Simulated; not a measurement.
# TiCH₂+ (sextet): one geometry, many settings

Aim: run TiCH₂+ (sextet) at one geometry under a spread of methods and options, and see what each costs and gives.

Program: an electronic-structure code, Gaussian basis. Level of theory: the settings change from run to run. These are calculated values, not measurements.

16 further runs of the same task are left out: 7 that didn't finish, 9 set aside as unsound or not needed.

### Step 1. The geometry

The geometry is a PBE0/def2-TZVP stationary point (not a proven minimum).

4 atoms, charge 1, spin multiplicity 6.

Atoms are counted from 1 here; the program's logs count them from 0.

Bond lengths: Ti1–C2 2.438 Å, C2–H3 1.085 Å, C2–H4 1.085 Å. Angles: Ti1–C2–H3 104.7°, Ti1–C2–H4 104.7°, H3–C2–H4 140.1°.

As a file:

```
Ti   -0.0074    0.0000    0.5614
C     0.0596    0.0000   -1.8753
H    -0.1807    1.0198   -2.1571
H    -0.1807   -1.0198   -2.1571
```

### Step 2. CCSD(T) on UHF/def2-SVP

in.yaml

```yaml
crystal:
  periodic: [false, false, false]
  atoms:
    - {symbol: Ti, position_ang: [-0.007353, 0.000000, 0.561384]}
    - {symbol: C, position_ang: [0.059633, 0.000000, -1.875278]}
    - {symbol: H, position_ang: [-0.180690, 1.019801, -2.157055]}
    - {symbol: H, position_ang: [-0.180690, -1.019801, -2.157055]}
basis:
  gaussian: {orbitals: def2-SVP}
total_charge: 1
magnetization: {spin_polarized: true, initial_magnetization: 5}
correlation: {method: ccsd_t, electrons: outside_noble_gas}
scf: {lower_state_search: off}
```

On the command line:

```console
$ dft run in.yaml --threads 1 --pin off --events-out ev --progress --plain --max-ram 2393MiB
```

Output (excerpt; [...] marks lines left out):

```text
Functional definition: HF
  name "HF"
  cite "Fock, Z. Phys. 61, 126 (1930) doi:10.1007/BF01340294"
  parent pbe
[...]
604 factors; integrals over basis functions are off by at most 3.5e-4 eV
[...]
mean field -24136.04186507 eV, -886.9831785445 hartree, gradient 2.3e-6 eV, S^2 8.767664; 0 other end points of the search recorded, 0 dependent functions left out
10 core orbitals not correlated: weight in the atoms' cores, before any rotation towards them, 0.999 or more for the frozen orbitals, at most 0.000 for the correlated occupied ones
reference -24136.04186507 eV, -886.9831785445 hartree; 7, 2 occupied and 38, 43 virtual orbitals, 604 factors
second order -2.88554804 eV of doubles, -0.00000000 eV of singles
cycle   1  -3.34910450 eV  change   -4.6e-1 eV  update   4.7e-2
[...]
cycle  39  -3.59467144 eV  change    2.4e-6 eV  update   7.2e-6
perturbative correction -0.06596439 eV, -0.0024241465 hartree
Total energy: -24139.70250089 eV, -887.1177044298 hartree
Checks for a lower state left out: stability, starts, cluster_reference, orbital_swaps, neighbouring_geometries, increment
```

Wall time 1.8 s (1 thread of Arm Neoverse V2, shared host).

From the report: ⟨S²⟩ of the determinant 8.768 (pure sextet: 8.75); correlation -3.6606 eV; T1 0.055; largest double amplitude 0.04.

### Step 3. HF/6-31G*

in.yaml

```yaml
crystal:
  periodic: [false, false, false]
  atoms:
    - {symbol: Ti, position_ang: [-0.007353, 0.000000, 0.561384]}
    - {symbol: C, position_ang: [0.059633, 0.000000, -1.875278]}
    - {symbol: H, position_ang: [-0.180690, 1.019801, -2.157055]}
    - {symbol: H, position_ang: [-0.180690, -1.019801, -2.157055]}
basis:
  gaussian: {orbitals: "6-31G*", fitting: {mean_field: def2-universal-jkfit}}
total_charge: 1
magnetization: {spin_polarized: false, initial_magnetization: 5}
hamiltonian: {xc: hf}
output: {forces: true, orbitals: {seedname: orbitals}}
```

Launched as before.

Output (excerpt; [...] marks lines left out):

```text
Functional definition: HF
  name "HF"
  cite "Fock, Z. Phys. 61, 126 (1930) doi:10.1007/BF01340294"
  parent pbe
[...]
375 factors; integrals over basis functions are off by at most 1.7e-1 eV
[...]
mean field -24137.80279557 eV, -887.0478915470 hartree, gradient 7.5e-6 eV, S^2 8.750000; 11 other end points of the search recorded, 0 dependent functions left out
[...]
reference -24137.80279557 eV, -887.0478915470 hartree; 17, 12 occupied and 38, 43 virtual orbitals, 375 factors
Total energy: -24137.80279557 eV, -887.0478915470 hartree
Atom 0 at    -0.007353     0.000000     0.561384 Å, force     0.002385     0.000000     0.701858 eV/Å
Atom 1 at     0.059633     0.000000    -1.875278 Å, force     0.139641    -0.000000    -0.315510 eV/Å
Atom 2 at    -0.180690     1.019801    -2.157055 Å, force    -0.071013    -0.510422    -0.193174 eV/Å
Atom 3 at    -0.180690    -1.019801    -2.157055 Å, force    -0.071013     0.510422    -0.193174 eV/Å
Dipole moment:    -0.070409     0.000000    -0.041230 e Å
```

Run time: 4.6 s. Hardware: 1 thread of Arm Neoverse V2, shared host.

### Step 4. CCSD(T) on ROHF/def2-SVP

in.yaml, as its differences from that of step 3:

```diff
@@ -8,6 +8,6 @@
 basis:
-  gaussian: {orbitals: "6-31G*", fitting: {mean_field: def2-universal-jkfit}}
+  gaussian: {orbitals: def2-SVP}
 total_charge: 1
 magnetization: {spin_polarized: false, initial_magnetization: 5}
-hamiltonian: {xc: hf}
-output: {forces: true, orbitals: {seedname: orbitals}}
+correlation: {method: ccsd_t, electrons: outside_noble_gas}
+scf: {lower_state_search: off}
```

The command is unchanged.

Output (excerpt; [...] marks lines left out):

```text
Functional definition: HF
  name "HF"
  cite "Fock, Z. Phys. 61, 126 (1930) doi:10.1007/BF01340294"
  parent pbe
[...]
604 factors; integrals over basis functions are off by at most 3.5e-4 eV
[...]
mean field -24135.81922977 eV, -886.9749968483 hartree, gradient 2.4e-6 eV, S^2 8.750000; 0 other end points of the search recorded, 0 dependent functions left out
10 core orbitals not correlated: weight in the atoms' cores, before any rotation towards them, 1.000 or more for the frozen orbitals, at most 0.000 for the correlated occupied ones
reference -24135.81922977 eV, -886.9749968483 hartree; 7, 2 occupied and 38, 43 virtual orbitals, 604 factors
second order -2.94979094 eV of doubles, -0.08017539 eV of singles
cycle   1  -3.50912337 eV  change   -4.8e-1 eV  update   4.7e-2
[...]
cycle  49  -3.75420073 eV  change    7.3e-6 eV  update   1.0e-5
perturbative correction -0.06874535 eV, -0.0025263450 hartree
Total energy: -24139.64217585 eV, -887.1154875254 hartree
Checks for a lower state left out: stability, starts, cluster_reference, orbital_swaps, neighbouring_geometries, increment
```

It took 2 s on 1 thread of Arm Neoverse V2, shared host.

From the report: correlation -3.8229 eV; T1 0.061; largest double amplitude 0.06.

### Step 5. The runs in one table

| level | correlated | functions | energy (eV) | time |
| --- | --- | --- | --- | --- |
| CCSD(T) on UHF/def2-SVP | outside noble gas | 55 | -24139.7025 | 1.8 s |
| HF/6-31G* |  | 55 | -24137.8028 | 4.6 s |
| CCSD(T) on ROHF/def2-SVP | outside noble gas | 55 | -24139.6422 | 2 s |

### Step 6. What came out

| quantity | value |
| --- | --- |
| runs | 3 |
| quickest | CCSD(T) on UHF/def2-SVP, 1.8 s |
| slowest | HF/6-31G*, 4.6 s |

**Reading.** Total energies in different bases, with other cores or another treatment of relativity can't be set against each other. HF/6-31G* took 3 times as long as CCSD(T) on UHF/def2-SVP; the jobs differ in more than the method.
